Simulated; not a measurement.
# ZrH2: substituted relatives, part 2 of 3

What happens to the structure of ZrH2 under Zr → Nb? Each swap replaces an element on all its sites; cell and atoms are relaxed again.

DFT PBE, scalar-relativistic, plane waves, PAW.

## (6) A loose first relaxation (NbH2)

The input, input.yaml:

```yaml
crystal:
  lattice:
    - [0.0, 2.3359920692, 2.3359920692]
    - [2.3359920692, 0.0, 2.3359920692]
    - [2.3359920692, 2.3359920692, 0.0]
  atoms:
    - { symbol: Nb, position: [0.0, 0.0, 0.0] }
    - { symbol: H, position: [0.75, 0.75, 0.75] }
    - { symbol: H, position: [0.25, 0.25, 0.25] }
basis:
  ecutwfc: 420
kpoints:
  mp_grid: { grid: [8, 8, 8] }
hamiltonian:
  xc: pbe
scf:
  occupations: { method: gaussian, width: 0.1 }
output:
  forces: true
  stress: true
  eigenvalues: true
relax:
  adjacent_minimum: "off"
  f_tol: 0.05
  max_steps: 60
  cell: { stress_tol: 0.5 }
```

What it wrote:

```text
Warning: RAYON_NUM_THREADS=1 ignored (pool sized by the plan → 1); use --threads N
Engine: dft, aarch64-unknown-linux-gnu
Pseudopotentials: kind: paw
Pseudopotential: Nb, paw, valence charge 13, recommended cutoff 420 eV (normal), Nb.paw
Pseudopotential: H, paw, valence charge 1, recommended cutoff 420 eV (normal), H.paw
Functional definition: PBE
  parameter kappa = 0.804
  parameter beta = 0.06672455060314922
  exchange = pbe_x(kappa = kappa, mu = beta*pi^2/3)
  correlation = pbe_c(beta = beta)
Crystal: 3 atoms, lattice volume = 25.494 Å³
Basis set: ecut = 420 eV, 531 PW (Γ), exchange–correlation on 48×48×48 points (8 copies of the dense FFT grid, shifted against one another)
Bands: 12, of which v1, the nominal top of the filled ones, is band 8 counted from 1 (7 counted from 0)
Symmetry: 48 space group operations
Space group: Fm-3m (ITA 225), of the structure as read, at distance tolerance 2.9e-5 Å
k-points: 29 of 512
Non-local potential: Nb, projectors of the file, l = 0: 3, l = 1: 2, l = 2: 2, l = 3: 1
Non-local potential: H, projectors of the file, l = 0: 2, l = 1: 1
PAW form: soft (Blöchl's): semilocal exchange-correlation on the pseudo side does not see the compensation charge
PAW one-centre angular grid: Nb, 590 points (default); XC on 64 Gauss nodes
PAW one-centre angular grid: H, 110 points (default); XC on 64 Gauss nodes
Initial density: superposition of atomic densities (neutral atoms: chi_scale 0, normalization atom), corrected by the library's trained network
Initial wavefunctions: pseudopotential atomic-orbital guess
Functional: x = pbe(κ = 0.804, μ = 0.2195149727645171), c = pbe(β = 0.06672455060314922)
SCF iter   1: F=—  HF=-4584.684556 eV  |F-HF|=—  |Δ(HF+E_count)|=         —  Δρ=2.91e-3  dr2=1.20e-3  ethr=1.77e-3  ⟨swp⟩=5.0  Hψ=1882  notcnv=0
preconditioner: auto → none  [metal: Δε(μ)=0.055 eV  Ē_g=8.235 eV  σ=0.100 eV  W_gap=0.29  n_scr=8 (ndim 8)  ℏωp=19.5 eV  f_vac=0.000  D(μ)=1.71/eV (n_scr^D=14)  sad-step TF]
SCF iter   2: F=—  HF=-4584.685090 eV  |F-HF|=—  |Δ(HF+E_count)|=   5.34e-4  Δρ=1.64e-3  dr2=4.42e-4  ethr=8.00e-6  ⟨swp⟩=1.7  Hψ=643  notcnv=0
SCF iter   3: F=—  HF=-4584.685269 eV  |F-HF|=—  |Δ(HF+E_count)|=   1.79e-4  Δρ=1.63e-4  dr2=4.23e-6  ethr=2.95e-6  ⟨swp⟩=2.3  Hψ=444  notcnv=0
SCF iter   4: F=—  HF=-4584.685269 eV  |F-HF|=—  |Δ(HF+E_count)|=   2.92e-7  Δρ=4.36e-5  dr2=1.94e-7  ethr=2.82e-8  ⟨swp⟩=2.4  Hψ=462  notcnv=0
iter 5 did not close the SCF: its close was put off for the readings that it lacked (scf_convergence_deferred on its scf_iter line)
SCF iter   5: F=-4584.685269 eV  HF=-4584.685269 eV  |F-HF|=6.93e-8  |Δ(HF+E_count)|=   2.02e-7  Δρ=1.76e-5  dr2=9.05e-8  ethr=1.29e-9  ⟨swp⟩=2.0  Hψ=567  notcnv=0
SCF iter   6: F=-4584.685269 eV  HF=-4584.685269 eV  |F-HF|=2.18e-10  |Δ(HF+E_count)|=   2.86e-8  Δρ=3.39e-6  dr2=1.45e-9  ethr=6.03e-10  ⟨swp⟩=3.0  Hψ=1291  notcnv=0
SCF 1 converged in 6 iterations: F = -4584.685269 eV  dr2 = 1.45e-9
relax step   1: F+E_penalty+E_count = -4584.68526880 eV  Δ(F+E_penalty+E_count) = +0.000e0 eV  max|allowed force component| = 5.301e-19 eV/Å  Δτ_max = 0.0000 Å  P = -11.071 GPa  Ω = 25.494 Å³  (6 SCF iters, dr2 threshold 1.00e-7 eV, accepted)
Crystal: 3 atoms, lattice volume = 21.945 Å³
Basis set: ecut = 420 eV, 411 PW (Γ), exchange–correlation on 48×48×48 points (8 copies of the dense FFT grid, shifted against one another)
Initial density: handed on by an earlier stage of this run
Initial wavefunctions: those handed on with the density
iter 1 solved again at ethr=3.89e-4 eV; its pass at ethr=3.10e-3 eV (dr2=5.84e-2 eV) is discarded
SCF iter   1: F=—  HF=-4584.689869 eV  |F-HF|=—  |Δ(HF+E_count)|=         —  Δρ=1.86e-2  dr2=5.84e-2  ethr=3.89e-4  ⟨swp⟩=1.0  Hψ=2358  notcnv=0
preconditioner: auto → none  [metal: Δε(μ)=0.129 eV  Ē_g=9.475 eV  σ=0.100 eV  W_gap=0.49  n_scr=8 (ndim 8)  ℏωp=21.0 eV  f_vac=0.000  D(μ)=1.45/eV (n_scr^D=14)]
SCF iter   2: F=—  HF=-4584.670110 eV  |F-HF|=—  |Δ(HF+E_count)|=   1.98e-2  Δρ=5.90e-3  dr2=4.29e-3  ethr=3.89e-4  ⟨swp⟩=2.3  Hψ=576  notcnv=0
SCF iter   3: F=—  HF=-4584.669048 eV  |F-HF|=—  |Δ(HF+E_count)|=   1.06e-3  Δρ=1.41e-3  dr2=2.30e-4  ethr=2.86e-5  ⟨swp⟩=2.2  Hψ=554  notcnv=0
SCF iter   4: F=—  HF=-4584.669038 eV  |F-HF|=—  |Δ(HF+E_count)|=   9.60e-6  Δρ=2.54e-4  dr2=4.86e-6  ethr=1.54e-6  ⟨swp⟩=2.0  Hψ=401  notcnv=0
SCF iter   5: F=-4584.669042 eV  HF=-4584.669042 eV  |F-HF|=7.48e-10  |Δ(HF+E_count)|=   3.49e-6  Δρ=1.47e-5  dr2=1.04e-8  ethr=2.00e-9  ⟨swp⟩=6.0  Hψ=1665  notcnv=0
SCF 2 converged in 5 iterations: F = -4584.669042 eV  dr2 = 1.04e-8
relax step   2: F+E_penalty+E_count = -4584.66904183 eV  Δ(F+E_penalty+E_count) = +1.623e-2 eV  max|allowed force component| = 2.289e-18 eV/Å  Δτ_max = 0.0000 Å  P = +16.372 GPa  Ω = 21.945 Å³  energy of the carried Pulay correction = +4.249e-3 eV  (5 SCF iters, dr2 threshold 3.00e-7 eV, rejected (line search))
Crystal: 3 atoms, lattice volume = 23.933 Å³
Basis set: ecut = 420 eV, 459 PW (Γ), exchange–correlation on 48×48×48 points (8 copies of the dense FFT grid, shifted against one another)
iter 1 solved again at ethr=1.64e-4 eV; its pass at ethr=3.10e-3 eV (dr2=2.46e-2 eV) is discarded
SCF iter   1: F=—  HF=-4584.759596 eV  |F-HF|=—  |Δ(HF+E_count)|=         —  Δρ=1.13e-2  dr2=2.47e-2  ethr=1.64e-4  ⟨swp⟩=1.0  Hψ=2402  notcnv=0
preconditioner: auto → none  [insulator: Δε(μ)=0.121 eV  Ē_g=8.661 eV  σ=0.100 eV  W_gap=0.50  n_scr=8 (ndim 8)  ℏωp=20.1 eV  f_vac=0.000  D(μ)=1.61/eV (n_scr^D=14)  ε∞_Penn≈6.4]
SCF iter   2: F=—  HF=-4584.751404 eV  |F-HF|=—  |Δ(HF+E_count)|=   8.19e-3  Δρ=3.56e-3  dr2=1.84e-3  ethr=1.64e-4  ⟨swp⟩=2.2  Hψ=500  notcnv=0
SCF iter   3: F=—  HF=-4584.750947 eV  |F-HF|=—  |Δ(HF+E_count)|=   4.57e-4  Δρ=9.07e-4  dr2=1.18e-4  ethr=1.23e-5  ⟨swp⟩=2.4  Hψ=581  notcnv=0
SCF iter   4: F=—  HF=-4584.750938 eV  |F-HF|=—  |Δ(HF+E_count)|=   8.92e-6  Δρ=1.76e-4  dr2=2.54e-6  ethr=7.84e-7  ⟨swp⟩=2.3  Hψ=426  notcnv=0
SCF iter   5: F=—  HF=-4584.750939 eV  |F-HF|=—  |Δ(HF+E_count)|=   5.68e-7  Δρ=8.07e-6  dr2=4.87e-9  ethr=1.69e-8  ⟨swp⟩=2.2  Hψ=503  notcnv=0
SCF iter   6: F=-4584.750939 eV  HF=-4584.750939 eV  |F-HF|=3.73e-11  |Δ(HF+E_count)|=   1.29e-9  Δρ=1.02e-6  dr2=6.62e-11  ethr=2.00e-11  ⟨swp⟩=4.2  Hψ=1070  notcnv=0
SCF 3 converged in 6 iterations: F = -4584.750939 eV  dr2 = 6.62e-11
relax step   3: F+E_penalty+E_count = -4584.75093858 eV  Δ(F+E_penalty+E_count) = -6.567e-2 eV  max|allowed force component| = 2.650e-18 eV/Å  Δτ_max = 0.0000 Å  P = -1.504 GPa  Ω = 23.933 Å³  energy of the carried Pulay correction = +1.794e-3 eV  (6 SCF iters, accepted)
Crystal: 3 atoms, lattice volume = 23.732 Å³
iter 1 solved again at ethr=1.47e-6 eV; its pass at ethr=3.10e-3 eV (dr2=2.20e-4 eV) is discarded
SCF iter   1: F=—  HF=-4584.752220 eV  |F-HF|=—  |Δ(HF+E_count)|=         —  Δρ=1.05e-3  dr2=2.14e-4  ethr=1.47e-6  ⟨swp⟩=2.6  Hψ=2206  notcnv=0
preconditioner: auto → none  [metal: Δε(μ)=0.113 eV  Ē_g=8.784 eV  σ=0.100 eV  W_gap=0.46  n_scr=8 (ndim 8)  ℏωp=20.2 eV  f_vac=0.000  D(μ)=1.58/eV (n_scr^D=14)]
SCF iter   2: F=—  HF=-4584.752146 eV  |F-HF|=—  |Δ(HF+E_count)|=   7.33e-5  Δρ=3.27e-4  dr2=1.51e-5  ethr=1.43e-6  ⟨swp⟩=2.2  Hψ=452  notcnv=0
SCF iter   3: F=—  HF=-4584.752142 eV  |F-HF|=—  |Δ(HF+E_count)|=   3.81e-6  Δρ=8.54e-5  dr2=1.00e-6  ethr=1.01e-7  ⟨swp⟩=2.4  Hψ=570  notcnv=0
SCF iter   4: F=-4584.752142 eV  HF=-4584.752142 eV  |F-HF|=1.27e-8  |Δ(HF+E_count)|=   7.50e-8  Δρ=1.59e-5  dr2=2.02e-8  ethr=2.00e-9  ⟨swp⟩=5.1  Hψ=1450  notcnv=0
SCF 4 converged in 4 iterations: F = -4584.752142 eV  dr2 = 2.02e-8
relax step   4: F+E_penalty+E_count = -4584.75214237 eV  Δ(F+E_penalty+E_count) = -1.204e-3 eV  max|allowed force component| = 1.301e-18 eV/Å  Δτ_max = 0.0000 Å  P = -0.029 GPa  Ω = 23.732 Å³  energy of the carried Pulay correction = +2.032e-3 eV  (4 SCF iters, dr2 threshold 3.00e-7 eV, accepted)
Initial wavefunctions: pseudopotential atomic-orbital guess (no wavefunctions were taken with the density)
iter 1 solved again at ethr=2.02e-8 eV; its pass at ethr=3.10e-3 eV (dr2=3.03e-6 eV) is discarded
SCF iter   1: F=—  HF=-4584.750162 eV  |F-HF|=—  |Δ(HF+E_count)|=         —  Δρ=2.44e-4  dr2=1.71e-6  ethr=2.02e-8  ⟨swp⟩=3.1  Hψ=2885  notcnv=0
preconditioner: auto → none  [metal: Δε(μ)=0.114 eV  Ē_g=8.779 eV  σ=0.100 eV  W_gap=0.47  n_scr=8 (ndim 8)  ℏωp=20.2 eV  f_vac=0.000  D(μ)=1.59/eV (n_scr^D=14)]
SCF iter   2: F=—  HF=-4584.750164 eV  |F-HF|=—  |Δ(HF+E_count)|=   2.12e-6  Δρ=1.20e-4  dr2=3.54e-7  ethr=1.14e-8  ⟨swp⟩=2.1  Hψ=423  notcnv=0
SCF iter   3: F=—  HF=-4584.750165 eV  |F-HF|=—  |Δ(HF+E_count)|=   1.51e-6  Δρ=2.07e-5  dr2=3.41e-8  ethr=2.36e-9  ⟨swp⟩=2.0  Hψ=452  notcnv=0
SCF iter   4: F=-4584.750165 eV  HF=-4584.750165 eV  |F-HF|=9.06e-10  |Δ(HF+E_count)|=   2.88e-8  Δρ=2.95e-6  dr2=4.73e-10  ethr=2.00e-11  ⟨swp⟩=3.0  Hψ=1378  notcnv=0
SCF 5 converged in 4 iterations: F = -4584.750165 eV  dr2 = 4.73e-10
relax step   5: F+E_penalty+E_count = -4584.75016529 eV  Δ(F+E_penalty+E_count) = +1.977e-3 eV  max|allowed force component| = 3.373e-18 eV/Å  Δτ_max = 0.0000 Å  P = -0.052 GPa  Ω = 23.732 Å³  stress off target by 5.24e-2 GPa  SCF on the basis re-selected at this cell (its energy is not comparable with the rows above)  (4 SCF iters)
basis re-selected at this cell: Δ(F+E_penalty+E_count) = +1.977e-3 eV, ΔP = -0.023 GPa vs the last step (what re-selecting the basis moved, of the pressure what is left beyond the Pulay correction that the steps carried, after the strain that the cell walked since its last selection, with what the two solves' SCF thresholds leave and, on support functions, any second-order correction that the steps lacked; it is no measure of the basis error at this ecutwfc). This SCF's stress stands 5.24e-2 GPa from its target on what of the cell is left free (relax.cell.stress_tol is 5.00e-1 GPa) and its largest allowed force component is 3.37e-18 eV/Å (relax.f_tol is 5.00e-2 eV/Å): within both
SCF converged after 4 iterations
Free energy (F): -4584.750165 eV
Harris-Foulkes:  -4584.750165 eV  (|F-HF|=9.06e-10)
Internal energy: -4584.742235 eV  (E = F + TS)
E sigma→0 (E₀):  -4584.746200 eV
Entropy (-TS):   -0.007931 eV (-2.644 meV/atom)
Fermi energy:    15.214656 eV
--- Per-component energies (eV) ---
  E_band       = -104.312982
  E_kinetic    = 423.438441
  E_local      = -806.076326  (includes V_loc(G=0)·N_el)
  E_nonlocal   = 122.373755
  E_hartree    = 251.032020
  E_xc         = -194.534051
  E_vxc        = -237.681424  (∫ρ·V_xc dr)
  E_paw        = -3074.318818  (= ΣΔE_a)
  E_vpaw       = -108.428928  (= ΣTr[D̂ρ^β])
  E_aug_tail   = -0.002467  (compensation charges beyond the density's cutoff)
  E_ewald      = -1306.654788
  E_smearing   = -0.007931  (= −TS)
  E_closure    = 0.000000  (closes the sum)
  Σ components = -4584.750165   (vs F -4584.750165, Δ=0.00e0)
--- Forces (eV/Å), atoms counted from 1 ---
  atom   1  Nb     0.00000000    -0.00000000    -0.00000000
  atom   2  H      0.00000000     0.00000000     0.00000000
  atom   3  H     -0.00000000    -0.00000000    -0.00000000
  max |Σ_I F_I| component: 2.89e-19 eV/Å
--- Stress (GPa, compression-positive) ---
       -0.052359      -0.000000      -0.000000
       -0.000000      -0.052359      -0.000000
       -0.000000      -0.000000      -0.052359
  P = ⅓ Tr σ = -0.0524 GPa (-0.524 kbar)
--- Band table (eV; the first three rows and the last of 29) ---
  k-point 0: bands = ["-40.2553", "-16.0344", "-16.0344", "-16.0344", "4.4652", "13.8178", "13.8178", "13.8178", "13.9292", "16.4147", "16.4147", "27.3518"]
  k-point 1: bands = ["-40.2429", "-16.1390", "-16.0472", "-16.0472", "4.8791", "11.5820", "14.0162", "14.0162", "16.2673", "16.2673", "16.6683", "25.1306"]
  k-point 2: bands = ["-40.2129", "-16.3843", "-16.0777", "-16.0777", "5.8753", "10.1115", "14.2478", "14.2478", "16.3644", "16.3644", "19.2898", "23.4914"]
  k-point 28: bands = ["-40.1422", "-16.4850", "-16.4850", "-16.2687", "8.7066", "8.7066", "12.0082", "15.4957", "18.0278", "20.0047", "20.0047", "21.6437"]
--- Relaxed structure (4 steps of the walk, 3 accepted, 1 SCFs on fresh bases) ---
  F+E_penalty+E_count = -4584.75016529 eV   max|allowed force component| = 3.373e-18 eV/Å   (the final SCF, on the basis selected at the relaxed cell)
  cell:  # Å, volume = 23.7325 Å³
    - [2.038148855388705e-34, 2.2808902816954184, 2.2808902816954184]
    - [2.2808902816954184, 1.2738429659934297e-34, 2.2808902816954184]
    - [2.2808902816954184, 2.2808902816954184, 5.350140634540371e-34]
  atoms:
    - { symbol: Nb, position: [4.4785681682135246e-36, 2.2969854867234448e-35, -2.2790935789353259e-35] }
    - { symbol: H, position: [0.7500000000000002, 0.7500000000000002, 0.7500000000000002] }
    - { symbol: H, position: [0.25, 0.25, 0.25] }
```

It took 4.2 s on 1 thread of an Arm CPU, shared host; peak memory 0.27 GiB.

Step by step:

| step | energy from step 1 (eV/cell) | largest force component (eV/Å) | pressure (GPa) | volume (Å³) |
| --- | --- | --- | --- | --- |
| 1 | 0.0000 | 0.0000 | -11.07 | 25.49 |
| 2 | 0.0162 | 0.0000 | 16.37 | 21.94 |
| 3 | -0.0657 | 0.0000 | -1.50 | 23.93 |
| 4 | -0.0669 | 0.0000 | -0.03 | 23.73 |
| 5 | -0.0649 | 0.0000 | -0.05 | 23.73 |

Step 1 is the start. Step 5 repeats the geometry before it on a plane-wave basis chosen anew for that cell, so its energy need not be comparable with the rows above. The walk judges its steps with a correction for the finite basis (Pulay term) that this column leaves out, so accepted steps can climb here and lower ones be refused.

Lengths and angles in the start's conventional setting:

|  | before | after | change |
| --- | --- | --- | --- |
| a (Å) | 4.672 | 4.562 | -2.4 % |
| b (Å) | 4.672 | 4.562 | -2.4 % |
| c (Å) | 4.672 | 4.562 | -2.4 % |
| volume (Å³/atom) | 8.50 | 7.91 | -6.9 % |
| shortest distance (Å) | 2.023 | 1.975 | -2.4 % |
| space group (0.01 Å) | Fm-3m | Fm-3m | same |

Forces and stress were held to the start's 48 operations: a distortion of lower symmetry was not tested.

(Continued in part 3 of 3.)
